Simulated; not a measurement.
**Cs3IO: normal modes**

The task, for Cs3IO: relax the cell and compute the harmonic modes.

Computed with an electronic-structure code (DFT PBE, scalar-relativistic, plane waves, PAW, unless a step's input says otherwise).

## Step 1: The starting structure

It takes space group P6_3/mmc (No. 194, hexagonal). The conventional cell has a = 8.115 Å, b = 8.115 Å, c = 7.207 Å, α = 90.00°, β = 90.00°, γ = 120.00°. Cs (site symmetry mm2) is surrounded by 2 O at 2.83 Å and 2 Cs at 3.78 Å and 2 I at 4.06 Å. I (site symmetry -6m2) is surrounded by 12 Cs at 4.06 to 4.39 Å. Around O (site symmetry -3m) lie 6 Cs at 2.83 Å.

As a file:

```xyz
10
Lattice="8.1154 0.0000 0.0000 -4.0577 7.0282 0.0000 0.0000 0.0000 7.2073" Properties=species:S:1:pos:R:3 pbc="T T T"
Cs    1.8919    1.0923    5.4055
Cs    2.1658    5.9359    1.8018
Cs    6.2235    1.0923    5.4055
Cs   -2.1658    5.9359    1.8018
Cs    4.0577    4.8436    5.4055
Cs    0.0000    2.1846    1.8018
I     4.0577    2.3427    1.8018
I     0.0000    4.6854    5.4055
O     0.0000    0.0000    3.6037
O     0.0000    0.0000    0.0000
```

Source of the structure: the Materials Project (structure only).

## Step 2: Quick check of gap, pressure and forces

File input.yaml:

```yaml
crystal:
  lattice:
    - [8.1154336153, 0.0, 0.0]
    - [-4.0577168077, 7.0281716736, 0.0]
    - [0.0, 0.0, 7.2073345]
  atoms:
    - { symbol: Cs, position: [0.31083212, 0.15541606, 0.75] }
    - { symbol: Cs, position: [0.68916788, 0.84458394, 0.25] }
    - { symbol: Cs, position: [0.84458394, 0.15541606, 0.75] }
    - { symbol: Cs, position: [0.15541606, 0.84458394, 0.25] }
    - { symbol: Cs, position: [0.84458394, 0.68916788, 0.75] }
    - { symbol: Cs, position: [0.15541606, 0.31083212, 0.25] }
    - { symbol: I, position: [0.66666667, 0.33333333, 0.25] }
    - { symbol: I, position: [0.33333333, 0.66666667, 0.75] }
    - { symbol: O, position: [0.0, 0.0, 0.5] }
    - { symbol: O, position: [0.0, 0.0, 0.0] }
basis:
  ecutwfc: 420
kpoints:
  mp_grid: { grid: [3, 3, 4] }
hamiltonian:
  xc: pbe
scf:
  occupations: { method: gaussian, width: 0.1 }
output:
  forces: true
  stress: true
  eigenvalues: true
```

The run is started by

```sh
dft run input.yaml --threads 2 --pin off --max-ram 5120MiB --backend cpu --events-out ev --progress --plain --runs-dir out
```

The program printed, cut to the lines that bear on the results:

```text
Warning: RAYON_NUM_THREADS=2 ignored (pool sized by the plan → 2); use --threads N
[...]
Pseudopotentials: kind: paw
Pseudopotential: Cs, paw, valence charge 9, recommended cutoff 420 eV (normal), Cs.paw
Pseudopotential: I, paw, valence charge 17, recommended cutoff 420 eV (normal), I.paw
Pseudopotential: O, paw, valence charge 6, recommended cutoff 420 eV (normal), O.paw
Functional definition: PBE
[...]
Crystal: 10 atoms, lattice volume = 411.082 Å³
Basis set: ecut = 420 eV, 8059 PW (Γ), exchange–correlation on 120×120×100 points (8 copies of the dense FFT grid, shifted against one another)
Bands: 60, of which v1, the nominal top of the filled ones, is band 50 counted from 1 (49 counted from 0)
Symmetry: 24 space group operations
[...]
E sigma→0 (E₀):  -50192.993879 eV
Fermi energy:    6.261533 eV
[...]
--- Forces (eV/Å), atoms counted from 1 ---
  atom   1  Cs    -0.02219085    -0.01281189     0.00000000
  atom   2  Cs     0.02219085     0.01281189     0.00000000
  atom   3  Cs     0.02219085    -0.01281189     0.00000000
  atom   4  Cs    -0.02219085     0.01281189     0.00000000
  atom   5  Cs    -0.00000000     0.02562378     0.00000000
  atom   6  Cs     0.00000000    -0.02562378     0.00000000
  atom   7  I     -0.00000000    -0.00000000     0.00000000
  atom   8  I      0.00000000     0.00000000     0.00000000
[...]
--- Stress (GPa, compression-positive) ---
        0.545785      -0.000000       0.000000
        0.000000       0.545785       0.000000
        0.000000       0.000000       0.508585
  P = ⅓ Tr σ = 0.5334 GPa (5.334 kbar)
--- Band table (eV; the first three rows and the last of 9) ---
[...]
```

Wall time 11 s (2 threads of Arm Neoverse V1, shared host); peak memory 0.79 GiB.

The probe gives pressure 0.5 GPa, largest force 0.03 eV/Å, gap on this mesh 1.70 eV. By this gap the next run takes a mesh of 6×6×4 and a smearing of 0.02 eV.

(Continued in part 2 of 4.)
